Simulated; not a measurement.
# CaGe4: one candidate of a structure search

Aim: relax a trial structure of CaGe4 and see where it ends.

Computed with an electronic-structure code (DFT PBE, scalar-relativistic, plane waves, PAW, unless a step's input says otherwise).

## (1) The system as given

The structure is tetragonal, space group I4/mmm (No. 139). Conventional cell: a = 6.698 Å, b = 6.698 Å, c = 3.956 Å, α = 90.00°, β = 90.00°, γ = 90.00°. Around Ca (site symmetry 4/mmm) lie 12 Ge at 2.63 to 3.01 Å. Around Ge (site symmetry m2m) lie 4 Ge at 2.36 to 2.44 Å and 2 Ca at 2.63 Å.

Structure file:

```
Ca Ge
1.0
    -3.34921    3.34921    1.97811
     3.34921   -3.34921    1.97811
     3.34921    3.34921   -1.97811
Ca Ge
1 4
Direct
  0.00000 0.00000 0.00000
  0.68236 0.68236 0.36473
  0.31764 0.31764 0.63527
  0.31764 0.68236 0.00000
  0.68236 0.31764 0.00000
```

The cell is invented: 4-connected net of one element, guests in its cages (I4/mmm, No. 139). Its size is a rough estimate.

## (2) Probe: one point on a coarse mesh

File input.yaml:

```yaml
crystal:
  lattice:
    - [-3.34921328, 3.34921328, 1.97810725]
    - [3.34921328, -3.34921328, 1.97810725]
    - [3.34921328, 3.34921328, -1.97810725]
  atoms:
    - { symbol: Ca, position: [0.0, 0.0, 0.0] }
    - { symbol: Ge, position: [0.68236281, 0.68236281, 0.36472563] }
    - { symbol: Ge, position: [0.31763719, 0.31763719, 0.63527437] }
    - { symbol: Ge, position: [0.31763719, 0.68236281, 0.0] }
    - { symbol: Ge, position: [0.68236281, 0.31763719, 0.0] }
basis:
  ecutwfc: 420
kpoints:
  mp_grid: { grid: [6, 6, 6] }
hamiltonian:
  xc: pbe
scf:
  occupations: { method: gaussian, width: 0.1 }
  lower_state_search: "off"
output:
  forces: true
  stress: true
  eigenvalues: true
```

Run with:

```console
> dft run input.yaml --threads 1 --pin off --max-ram 2560MiB --backend cpu --events-out ev --progress --plain --runs-dir out
```

What it wrote, shortened:

```text
Warning: RAYON_NUM_THREADS=1 ignored (pool sized by the plan → 1); use --threads N
[...]
Pseudopotentials: kind: paw
Pseudopotential: Ca, paw, valence charge 10, recommended cutoff 420 eV (normal), Ca.paw
Pseudopotential: Ge, paw, valence charge 14, recommended cutoff 420 eV (normal), Ge.paw
Functional definition: PBE
[...]
Crystal: 5 atoms, lattice volume = 88.756 Å³
Basis set: ecut = 420 eV, 1735 PW (Γ), exchange–correlation on 72×72×72 points (8 copies of the dense FFT grid, shifted against one another)
Bands: 40, of which v1, the nominal top of the filled ones, is band 33 counted from 1 (32 counted from 0)
Symmetry: 16 space group operations
Space group: I4/mmm (ITA 139), of the structure as read, at distance tolerance 4.5e-5 Å
[...]
SCF converged after 7 iterations
Free energy (F): -18993.080494 eV
[...]
E sigma→0 (E₀):  -18993.074627 eV
Entropy (-TS):   -0.011735 eV (-2.347 meV/atom)
Fermi energy:    12.951294 eV
[...]
--- Forces (eV/Å), atoms counted from 1 ---
  atom   1  Ca     0.00000000     0.00000000     0.00000000
  atom   2  Ge     1.59116020     1.59116020     0.00000000
  atom   3  Ge    -1.59116020    -1.59116020     0.00000000
  atom   4  Ge     1.59116020    -1.59116020    -0.00000000
  atom   5  Ge    -1.59116020     1.59116020     0.00000000
[...]
--- Stress (GPa, compression-positive) ---
       28.869827       0.000000       0.000000
        0.000000      28.869827       0.000000
        0.000000       0.000000      42.989859
  P = ⅓ Tr σ = 33.5765 GPa (335.765 kbar)
--- Band table (eV; the first three rows and the last of 30) ---
[...]
```

Wall time 12 s (1 thread of Intel Xeon at 2.50GHz (Skylake/Cascade Lake), shared host); peak memory 0.42 GiB.

Read-out: pressure 33.6 GPa, largest force 2.25 eV/Å, gap on this mesh none (metal). A guess like this is first relaxed loosely on the coarse mesh.

## (3) Rough relaxation on the coarse mesh

Edit input.yaml of step 2 so:

```diff
@@ -24 +24,6 @@
   eigenvalues: true
+relax:
+  adjacent_minimum: "off"
+  f_tol: 0.04
+  max_steps: 70
+  cell: { stress_tol: 0.4 }
```

Run with:

```console
> dft run input.yaml --threads 1 --pin off --max-ram 2560MiB --backend cpu --events-out ev --progress --plain --runs-dir out
```

What it wrote:

```text
Warning: RAYON_NUM_THREADS=1 ignored (pool sized by the plan → 1); use --threads N
Engine: dft, x86_64-unknown-linux-gnu
Pseudopotentials: kind: paw
Pseudopotential: Ca, paw, valence charge 10, recommended cutoff 420 eV (normal), Ca.paw
Pseudopotential: Ge, paw, valence charge 14, recommended cutoff 420 eV (normal), Ge.paw
Functional definition: PBE
  parameter kappa = 0.804
  parameter beta = 0.06672455060314922
  exchange = pbe_x(kappa = kappa, mu = beta*pi^2/3)
  correlation = pbe_c(beta = beta)
Crystal: 5 atoms, lattice volume = 88.756 Å³
Basis set: ecut = 420 eV, 1735 PW (Γ), exchange–correlation on 72×72×72 points (8 copies of the dense FFT grid, shifted against one another)
Bands: 40, of which v1, the nominal top of the filled ones, is band 33 counted from 1 (32 counted from 0)
Symmetry: 16 space group operations
Space group: I4/mmm (ITA 139), of the structure as read, at distance tolerance 4.5e-5 Å
k-points: 30 of 216
Non-local potential: Ca, projectors of the file, l = 0: 3, l = 1: 2, l = 2: 2
Non-local potential: Ge, projectors of the file, l = 0: 2, l = 1: 2, l = 2: 3, l = 3: 1
PAW form: soft (Blöchl's): semilocal exchange-correlation on the pseudo side does not see the compensation charge
PAW one-centre angular grid: Ca, 110 points (default); XC on 64 Gauss nodes
PAW one-centre angular grid: Ge, 590 points (default); XC on 64 Gauss nodes
Initial density: superposition of atomic densities (neutral atoms: chi_scale 0, normalization atom), corrected by the library's trained network
Initial wavefunctions: pseudopotential atomic-orbital guess
Functional: x = pbe(κ = 0.804, μ = 0.2195149727645171), c = pbe(β = 0.06672455060314922)
SCF iter   1: F=—  HF=-18993.108316 eV  |F-HF|=—  |Δ(HF+E_count)|=         —  Δρ=6.06e-3  dr2=1.10e-1  ethr=1.77e-3  ⟨swp⟩=8.2  Hψ=5021  notcnv=0
preconditioner: auto → LDOS  [metal: Δε(μ)=0.095 eV  Ē_g=22.264 eV  σ=0.100 eV  W_gap=0.49  n_scr=16 (ndim 8)  ℏωp=31.5 eV  f_vac=0.061  D(μ)=1.69/eV (n_scr^D=12)  β→1.0]
SCF iter   2: F=—  HF=-18993.086169 eV  |F-HF|=—  |Δ(HF+E_count)|=   2.21e-2  Δρ=3.66e-3  dr2=2.38e-2  ethr=1.67e-4  ⟨swp⟩=2.0  Hψ=1874  notcnv=0  defer=44
SCF iter   3: F=—  HF=-18993.081065 eV  |F-HF|=—  |Δ(HF+E_count)|=   5.10e-3  Δρ=9.71e-4  dr2=2.11e-3  ethr=3.61e-5  ⟨swp⟩=3.0  Hψ=2343  notcnv=0  defer=44
SCF iter   4: F=—  HF=-18993.080533 eV  |F-HF|=—  |Δ(HF+E_count)|=   5.31e-4  Δρ=2.55e-4  dr2=9.48e-5  ethr=3.20e-6  ⟨swp⟩=3.0  Hψ=2145  notcnv=0  defer=44
SCF iter   5: F=—  HF=-18993.080494 eV  |F-HF|=—  |Δ(HF+E_count)|=   3.96e-5  Δρ=6.91e-5  dr2=3.27e-6  ethr=1.44e-7  ⟨swp⟩=3.0  Hψ=2262  notcnv=0  defer=43
SCF iter   6: F=—  HF=-18993.080494 eV  |F-HF|=—  |Δ(HF+E_count)|=   1.55e-7  Δρ=2.79e-5  dr2=4.70e-7  ethr=4.96e-9  ⟨swp⟩=2.0  Hψ=2130  notcnv=0  defer=43
SCF iter   7: F=-18993.080494 eV  HF=-18993.080494 eV  |F-HF|=1.52e-8  |Δ(HF+E_count)|=   1.11e-7  Δρ=7.02e-6  dr2=3.50e-8  ethr=1.52e-10  ⟨swp⟩=9.9  Hψ=5402  notcnv=0
SCF 1 converged in 7 iterations: F = -18993.080494 eV  dr2 = 3.50e-8
relax step   1: F+E_penalty+E_count = -18993.08049414 eV  Δ(F+E_penalty+E_count) = +0.000e0 eV  max|allowed force component| = 1.591e0 eV/Å  Δτ_max = 0.0000 Å  P = +33.577 GPa  Ω = 88.756 Å³  (7 SCF iters, dr2 threshold 1.00e-7 eV, accepted)
Crystal: 5 atoms, lattice volume = 98.327 Å³
Basis set: ecut = 420 eV, 1891 PW (Γ), exchange–correlation on 72×72×72 points (8 copies of the dense FFT grid, shifted against one another)
Initial density: handed on by an earlier stage of this run
Initial wavefunctions: those handed on with the density
iter 1 solved again at ethr=5.01e-4 eV; its pass at ethr=3.10e-3 eV (dr2=3.31e-1 eV) is discarded
SCF iter   1: F=—  HF=-18995.116264 eV  |F-HF|=—  |Δ(HF+E_count)|=         —  Δρ=1.08e-2  dr2=3.33e-1  ethr=5.01e-4  ⟨swp⟩=1.0  Hψ=5631  notcnv=0
preconditioner: auto → LDOS  [metal: Δε(μ)=0.035 eV  Ē_g=22.062 eV  σ=0.100 eV  W_gap=0.19  n_scr=32 (ndim 8)  ℏωp=30.0 eV  f_vac=0.069  D(μ)=3.50/eV (n_scr^D=16)  β→1.0]
SCF iter   2: F=—  HF=-18995.026640 eV  |F-HF|=—  |Δ(HF+E_count)|=   8.96e-2  Δρ=6.10e-3  dr2=4.96e-2  ethr=5.01e-4  ⟨swp⟩=3.9  Hψ=2497  notcnv=0
SCF iter   3: F=—  HF=-18995.022034 eV  |F-HF|=—  |Δ(HF+E_count)|=   4.61e-3  Δρ=2.57e-3  dr2=1.64e-2  ethr=7.52e-5  ⟨swp⟩=2.0  Hψ=2475  notcnv=0  defer=13
SCF iter   4: F=—  HF=-18995.018390 eV  |F-HF|=—  |Δ(HF+E_count)|=   3.64e-3  Δρ=1.04e-3  dr2=3.37e-3  ethr=2.48e-5  ⟨swp⟩=2.0  Hψ=1600  notcnv=0  defer=13
SCF iter   5: F=—  HF=-18995.017584 eV  |F-HF|=—  |Δ(HF+E_count)|=   8.07e-4  Δρ=3.02e-4  dr2=1.67e-4  ethr=5.10e-6  ⟨swp⟩=2.0  Hψ=1415  notcnv=0  defer=13
SCF iter   6: F=—  HF=-18995.017528 eV  |F-HF|=—  |Δ(HF+E_count)|=   5.55e-5  Δρ=6.27e-5  dr2=2.56e-6  ethr=2.54e-7  ⟨swp⟩=2.0  Hψ=2155  notcnv=0  defer=13
SCF iter   7: F=-18995.017533 eV  HF=-18995.017533 eV  |F-HF|=7.43e-8  |Δ(HF+E_count)|=   4.22e-6  Δρ=1.84e-5  dr2=3.97e-7  ethr=7.58e-10  ⟨swp⟩=9.3  Hψ=5542  notcnv=0
SCF 2 converged in 7 iterations: F = -18995.017533 eV  dr2 = 3.97e-7
relax step   2: F+E_penalty+E_count = -18995.01753266 eV  Δ(F+E_penalty+E_count) = -1.937e0 eV  max|allowed force component| = 6.810e-1 eV/Å  Δτ_max = 0.0464 Å  P = +19.498 GPa  Ω = 98.327 Å³  energy of the carried Pulay correction = -1.952e-3 eV  (7 SCF iters, dr2 threshold 5.00e-7 eV, accepted)
Crystal: 5 atoms, lattice volume = 107.518 Å³
Basis set: ecut = 420 eV, 2067 PW (Γ), exchange–correlation on 72×72×72 points (8 copies of the dense FFT grid, shifted against one another)
iter 1 solved again at ethr=1.95e-4 eV; its pass at ethr=3.10e-3 eV (dr2=1.29e-1 eV) is discarded
SCF iter   1: F=—  HF=-18996.095499 eV  |F-HF|=—  |Δ(HF+E_count)|=         —  Δρ=6.49e-3  dr2=1.31e-1  ethr=1.95e-4  ⟨swp⟩=1.1  Hψ=5653  notcnv=0
preconditioner: auto → LDOS  [metal: Δε(μ)=0.059 eV  Ē_g=21.697 eV  σ=0.100 eV  W_gap=0.32  n_scr=32 (ndim 8)  ℏωp=28.6 eV  f_vac=0.074  D(μ)=3.10/eV (n_scr^D=16)  β→1.0]
SCF iter   2: F=—  HF=-18996.058222 eV  |F-HF|=—  |Δ(HF+E_count)|=   3.73e-2  Δρ=3.24e-3  dr2=1.42e-2  ethr=1.95e-4  ⟨swp⟩=3.6  Hψ=2419  notcnv=0
SCF iter   3: F=—  HF=-18996.056530 eV  |F-HF|=—  |Δ(HF+E_count)|=   1.69e-3  Δρ=1.27e-3  dr2=3.96e-3  ethr=2.15e-5  ⟨swp⟩=2.0  Hψ=2292  notcnv=0
SCF iter   4: F=—  HF=-18996.055410 eV  |F-HF|=—  |Δ(HF+E_count)|=   1.12e-3  Δρ=4.80e-4  dr2=7.60e-4  ethr=6.01e-6  ⟨swp⟩=3.0  Hψ=2225  notcnv=0
SCF iter   5: F=—  HF=-18996.055210 eV  |F-HF|=—  |Δ(HF+E_count)|=   2.00e-4  Δρ=1.60e-4  dr2=4.42e-5  ethr=1.15e-6  ⟨swp⟩=3.0  Hψ=2226  notcnv=0
SCF iter   6: F=—  HF=-18996.055229 eV  |F-HF|=—  |Δ(HF+E_count)|=   1.88e-5  Δρ=3.23e-5  dr2=2.12e-6  ethr=6.70e-8  ⟨swp⟩=2.0  Hψ=2166  notcnv=0
SCF iter   7: F=-18996.055230 eV  HF=-18996.055230 eV  |F-HF|=5.41e-8  |Δ(HF+E_count)|=   1.22e-6  Δρ=9.74e-6  dr2=1.89e-7  ethr=7.58e-10  ⟨swp⟩=7.0  Hψ=4662  notcnv=0
SCF 3 converged in 7 iterations: F = -18996.055230 eV  dr2 = 1.89e-7
relax step   3: F+E_penalty+E_count = -18996.05522991 eV  Δ(F+E_penalty+E_count) = -1.038e0 eV  max|allowed force component| = 1.687e-1 eV/Å  Δτ_max = 0.0341 Å  P = +10.274 GPa  Ω = 107.518 Å³  energy of the carried Pulay correction = -3.648e-3 eV  (7 SCF iters, dr2 threshold 5.00e-7 eV, accepted)
[... from here on, the SCF cycles and remarks between the steps are left out ...]
relax step   4: F+E_penalty+E_count = -18996.56874054 eV  Δ(F+E_penalty+E_count) = -5.135e-1 eV  max|allowed force component| = 1.112e-1 eV/Å  Δτ_max = 0.0229 Å  P = +5.148 GPa  Ω = 114.675 Å³  energy of the carried Pulay correction = -4.864e-3 eV  (7 SCF iters, dr2 threshold 5.00e-7 eV, accepted)
relax step   5: F+E_penalty+E_count = -18996.85512269 eV  Δ(F+E_penalty+E_count) = -2.864e-1 eV  max|allowed force component| = 1.640e-1 eV/Å  Δτ_max = 0.0156 Å  P = +2.474 GPa  Ω = 116.531 Å³  energy of the carried Pulay correction = -5.166e-3 eV  (7 SCF iters, dr2 threshold 5.00e-7 eV, accepted)
relax step   6: F+E_penalty+E_count = -18996.94136267 eV  Δ(F+E_penalty+E_count) = -8.624e-2 eV  max|allowed force component| = 1.276e-1 eV/Å  Δτ_max = 0.0004 Å  P = -0.364 GPa  Ω = 118.102 Å³  energy of the carried Pulay correction = -5.417e-3 eV  (6 SCF iters, dr2 threshold 5.00e-7 eV, accepted)
relax step   7: F+E_penalty+E_count = -18996.95367764 eV  Δ(F+E_penalty+E_count) = -1.231e-2 eV  max|allowed force component| = 1.050e-2 eV/Å  Δτ_max = 0.0198 Å  P = +0.078 GPa  Ω = 118.560 Å³  energy of the carried Pulay correction = -5.490e-3 eV  (6 SCF iters, dr2 threshold 5.00e-7 eV, accepted)
relax step   8: F+E_penalty+E_count = -18997.14302722 eV  Δ(F+E_penalty+E_count) = -1.893e-1 eV  max|allowed force component| = 2.933e-3 eV/Å  Δτ_max = 0.0000 Å  P = +2.405 GPa  Ω = 118.560 Å³  stress off target by 5.60e0 GPa  SCF on the basis re-selected at this cell (its energy is not comparable with the rows above)  (8 SCF iters)
relax step   9: F+E_penalty+E_count = -18997.21601215 eV  Δ(F+E_penalty+E_count) = -7.298e-2 eV  max|allowed force component| = 2.019e-2 eV/Å  Δτ_max = 0.0051 Å  P = +0.667 GPa  Ω = 122.053 Å³  energy of the carried Pulay correction = -5.704e-4 eV  (6 SCF iters, dr2 threshold 5.00e-7 eV, accepted)
relax step  10: F+E_penalty+E_count = -18997.22611126 eV  Δ(F+E_penalty+E_count) = -1.010e-2 eV  max|allowed force component| = 9.625e-3 eV/Å  Δτ_max = 0.0078 Å  P = -0.041 GPa  Ω = 123.823 Å³  energy of the carried Pulay correction = -9.456e-4 eV  (5 SCF iters, dr2 threshold 5.00e-7 eV, accepted)
iter 1 solved again at ethr=6.42e-7 eV; its pass at ethr=3.10e-3 eV (dr2=4.24e-4 eV) is discarded
SCF iter   1: F=—  HF=-18997.197874 eV  |F-HF|=—  |Δ(HF+E_count)|=         —  Δρ=1.24e-3  dr2=7.44e-5  ethr=6.42e-7  ⟨swp⟩=3.0  Hψ=7643  notcnv=0
preconditioner: auto → LDOS  [metal: Δε(μ)=0.022 eV  Ē_g=21.139 eV  σ=0.100 eV  W_gap=0.12  n_scr=32 (ndim 8)  ℏωp=26.7 eV  f_vac=0.078  D(μ)=3.13/eV (n_scr^D=16)  β→1.0]
SCF iter   2: F=—  HF=-18997.227019 eV  |F-HF|=—  |Δ(HF+E_count)|=   2.91e-2  Δρ=8.92e-5  dr2=3.45e-5  ethr=1.13e-7  ⟨swp⟩=3.0  Hψ=1573  notcnv=0
SCF iter   3: F=—  HF=-18997.226968 eV  |F-HF|=—  |Δ(HF+E_count)|=   5.11e-5  Δρ=6.19e-5  dr2=3.65e-6  ethr=5.23e-8  ⟨swp⟩=2.0  Hψ=1477  notcnv=0
SCF iter   4: F=—  HF=-18997.227018 eV  |F-HF|=—  |Δ(HF+E_count)|=   5.05e-5  Δρ=2.15e-5  dr2=1.36e-6  ethr=5.54e-9  ⟨swp⟩=2.0  Hψ=2167  notcnv=0
SCF iter   5: F=—  HF=-18997.227019 eV  |F-HF|=—  |Δ(HF+E_count)|=   1.05e-6  Δρ=7.21e-6  dr2=3.33e-8  ethr=2.06e-9  ⟨swp⟩=2.0  Hψ=2167  notcnv=0
SCF iter   6: F=—  HF=-18997.227019 eV  |F-HF|=—  |Δ(HF+E_count)|=   3.94e-8  Δρ=2.04e-6  dr2=4.13e-9  ethr=5.05e-11  ⟨swp⟩=2.0  Hψ=2169  notcnv=0
SCF iter   7: F=-18997.227019 eV  HF=-18997.227019 eV  |F-HF|=3.02e-10  |Δ(HF+E_count)|=   9.67e-9  Δρ=4.84e-7  dr2=4.48e-10  ethr=4.85e-12  ⟨swp⟩=4.6  Hψ=3786  notcnv=0
SCF 11 converged in 7 iterations: F = -18997.227019 eV  dr2 = 4.48e-10
relax step  11: F+E_penalty+E_count = -18997.22701910 eV  Δ(F+E_penalty+E_count) = -9.078e-4 eV  max|allowed force component| = 9.653e-3 eV/Å  Δτ_max = 0.0000 Å  P = -0.049 GPa  Ω = 123.823 Å³  stress off target by 8.76e-2 GPa  SCF on the basis re-selected at this cell (its energy is not comparable with the rows above)  (7 SCF iters)
basis re-selected at this cell: Δ(F+E_penalty+E_count) = -9.078e-4 eV, ΔP = -0.008 GPa vs the last step (what re-selecting the basis moved, of the pressure what is left beyond the Pulay correction that the steps carried, after the strain that the cell walked since its last selection, with what the two solves' SCF thresholds leave and, on support functions, any second-order correction that the steps lacked; it is no measure of the basis error at this ecutwfc). This SCF's stress stands 8.76e-2 GPa from its target on what of the cell is left free (relax.cell.stress_tol is 4.00e-1 GPa) and its largest allowed force component is 9.65e-3 eV/Å (relax.f_tol is 4.00e-2 eV/Å): within both
SCF converged after 7 iterations
Free energy (F): -18997.227019 eV
Harris-Foulkes:  -18997.227019 eV  (|F-HF|=3.02e-10)
Internal energy: -18997.211329 eV  (E = F + TS)
E sigma→0 (E₀):  -18997.219174 eV
Entropy (-TS):   -0.015690 eV (-3.138 meV/atom)
Fermi energy:    7.744529 eV
--- Per-component energies (eV) ---
  E_band       = -762.674813
  E_kinetic    = 720.694184
  E_local      = -10860.971479  (includes V_loc(G=0)·N_el)
  E_nonlocal   = 1729.376613
  E_hartree    = 4688.934620
  E_xc         = -438.823769
  E_vxc        = -428.346974  (∫ρ·V_xc dr)
  E_paw        = -8929.587510  (= ΣΔE_a)
  E_vpaw       = -1301.298812  (= ΣTr[D̂ρ^β])
  E_aug_tail   = 0.001287  (compensation charges beyond the density's cutoff)
  E_ewald      = -5906.835275
  E_smearing   = -0.015690  (= −TS)
  E_closure    = 0.000000  (closes the sum)
  Σ components = -18997.227019   (vs F -18997.227019, Δ=0.00e0)
--- Forces (eV/Å), atoms counted from 1 ---
  atom   1  Ca     0.00000000     0.00000000    -0.00000000
  atom   2  Ge    -0.00965265    -0.00965265     0.00000000
  atom   3  Ge     0.00965265     0.00965265     0.00000000
  atom   4  Ge    -0.00965265     0.00965265     0.00000000
  atom   5  Ge     0.00965265    -0.00965265     0.00000000
  max |Σ_I F_I| component: 1.73e-17 eV/Å
--- Stress (GPa, compression-positive) ---
       -0.087568       0.000000      -0.000000
        0.000000      -0.087568       0.000000
        0.000000       0.000000       0.028322
  P = ⅓ Tr σ = -0.0489 GPa (-0.489 kbar)
--- Band table (eV; the first three rows and the last of 30) ---
  k-point 0: bands = ["-33.1705", "-16.7347", "-16.7044", "-16.7001", "-16.6730", "-16.6730", "-16.6691", "-16.6601", "-16.6601", "-16.6489", "-16.6443", "-16.6438", "-16.6183", "-16.6183", "-16.6086", "-16.6086", "-16.5816", "-16.5723", "-16.5723", "-16.5560", "-16.5196", "-14.2709", "-14.2144", "-14.2144", "-3.5540", "0.0850", "1.4472", "1.4472", "4.5353", "5.0302", "5.0302", "6.6870", "6.6870", "7.0029", "8.4839", "10.2003", "10.2003", "10.5543", "11.8458", "12.0061"]
  k-point 1: bands = ["-33.1705", "-16.7329", "-16.7043", "-16.6982", "-16.6892", "-16.6720", "-16.6657", "-16.6620", "-16.6518", "-16.6459", "-16.6451", "-16.6433", "-16.6184", "-16.6150", "-16.6086", "-16.6049", "-16.5834", "-16.5751", "-16.5724", "-16.5574", "-16.5208", "-14.2721", "-14.2173", "-14.2142", "-3.4184", "-0.4070", "1.4653", "1.6656", "4.9971", "5.0252", "5.0456", "6.2758", "6.4896", "7.4405", "8.6422", "9.4596", "9.5803", "11.5327", "12.0748", "12.4848"]
  k-point 2: bands = ["-33.1704", "-16.7275", "-16.7045", "-16.7040", "-16.6929", "-16.6752", "-16.6703", "-16.6651", "-16.6502", "-16.6422", "-16.6406", "-16.6305", "-16.6187", "-16.6085", "-16.6067", "-16.6041", "-16.5886", "-16.5789", "-16.5727", "-16.5606", "-16.5231", "-14.2744", "-14.2230", "-14.2137", "-3.0515", "-1.2257", "1.5032", "1.8803", "4.9335", "5.0162", "5.9230", "5.9866", "6.4264", "7.5925", "8.6857", "9.0341", "9.8014", "11.4898", "11.8273", "12.1083"]
  k-point 29: bands = ["-33.1703", "-16.7206", "-16.7206", "-16.7062", "-16.6808", "-16.6808", "-16.6774", "-16.6603", "-16.6559", "-16.6527", "-16.6264", "-16.6149", "-16.6149", "-16.6060", "-16.6014", "-16.6014", "-16.5905", "-16.5784", "-16.5784", "-16.5675", "-16.5255", "-14.2804", "-14.2246", "-14.2246", "-1.5261", "-1.5261", "-1.3871", "3.8176", "4.0366", "4.7478", "5.1803", "6.8485", "7.7600", "7.7600", "9.1350", "9.1350", "9.2681", "11.2188", "11.8539", "12.0516"]
--- Relaxed structure (9 steps of the walk, 9 accepted, 2 SCFs on fresh bases) ---
  F+E_penalty+E_count = -18997.22701910 eV   max|allowed force component| = 9.653e-3 eV/Å   (the final SCF, on the basis selected at the relaxed cell)
  cell:  # Å, volume = 123.8230 Å³
    - [-3.4838174955450176, 3.4838174955450176, 2.5505299902847347]
    - [3.4838174955450176, -3.4838174955450176, 2.5505299902847347]
    - [3.4838174955450176, 3.4838174955450176, -2.5505299902847347]
  atoms:
    - { symbol: Ca, position: [3.3990438527993043e-19, 8.092961554283974e-20, 4.2083400082277024e-19] }
    - { symbol: Ge, position: [0.6915201154406108, 0.6915201154406108, 0.38304023088122174] }
    - { symbol: Ge, position: [0.3084798845593892, 0.3084798845593892, 0.6169597691187784] }
    - { symbol: Ge, position: [0.3084798845593891, 0.6915201154406108, 0.0] }
    - { symbol: Ge, position: [0.6915201154406108, 0.3084798845593891, 0.0] }
```

Run time: 2.6 min. Hardware: 1 thread of Intel Xeon at 2.50GHz (Skylake/Cascade Lake), shared host; peak memory 0.48 GiB.

Relaxation path:

```
step  energy from step 1 (eV/cell)  largest force component (eV/Å)  pressure (GPa)  volume (Å³)
   1                        0.0000                          1.5912           33.58        88.76
   2                       -1.9370                          0.6810           19.50        98.33
   3                       -2.9747                          0.1687           10.27       107.52
   4                       -3.4882                          0.1112            5.15       114.67
   5                       -3.7746                          0.1640            2.47       116.53
   6                       -3.8609                          0.1276           -0.36       118.10
   7                       -3.8732                          0.0105            0.08       118.56
   8                       -4.0625                          0.0029            2.41       118.56
   9                       -4.1355                          0.0202            0.67       122.05
  10                       -4.1456                          0.0096           -0.04       123.82
  11                       -4.1465                          0.0097           -0.05       123.82
```

Step 1 is the start. Steps 8, 11 each repeat the geometry before them on a plane-wave basis chosen anew, so the energy can jump there without any move.

Lengths and angles in the start's conventional setting:

|  | before | after | change |
| --- | --- | --- | --- |
| a (Å) | 6.698 | 6.968 | +4.0 % |
| b (Å) | 6.698 | 6.968 | +4.0 % |
| c (Å) | 3.956 | 5.101 | +28.9 % |
| volume (Å³/atom) | 17.75 | 24.76 | +39.5 % |
| shortest distance (Å) | 2.357 | 2.669 | +13.2 % |
| space group (0.01 Å) | I4/mmm | I4/mmm | same |

The run keeps the 16 symmetry operations of the start, so it could not have lowered the symmetry.

(Part 1 of 2 ends here.)
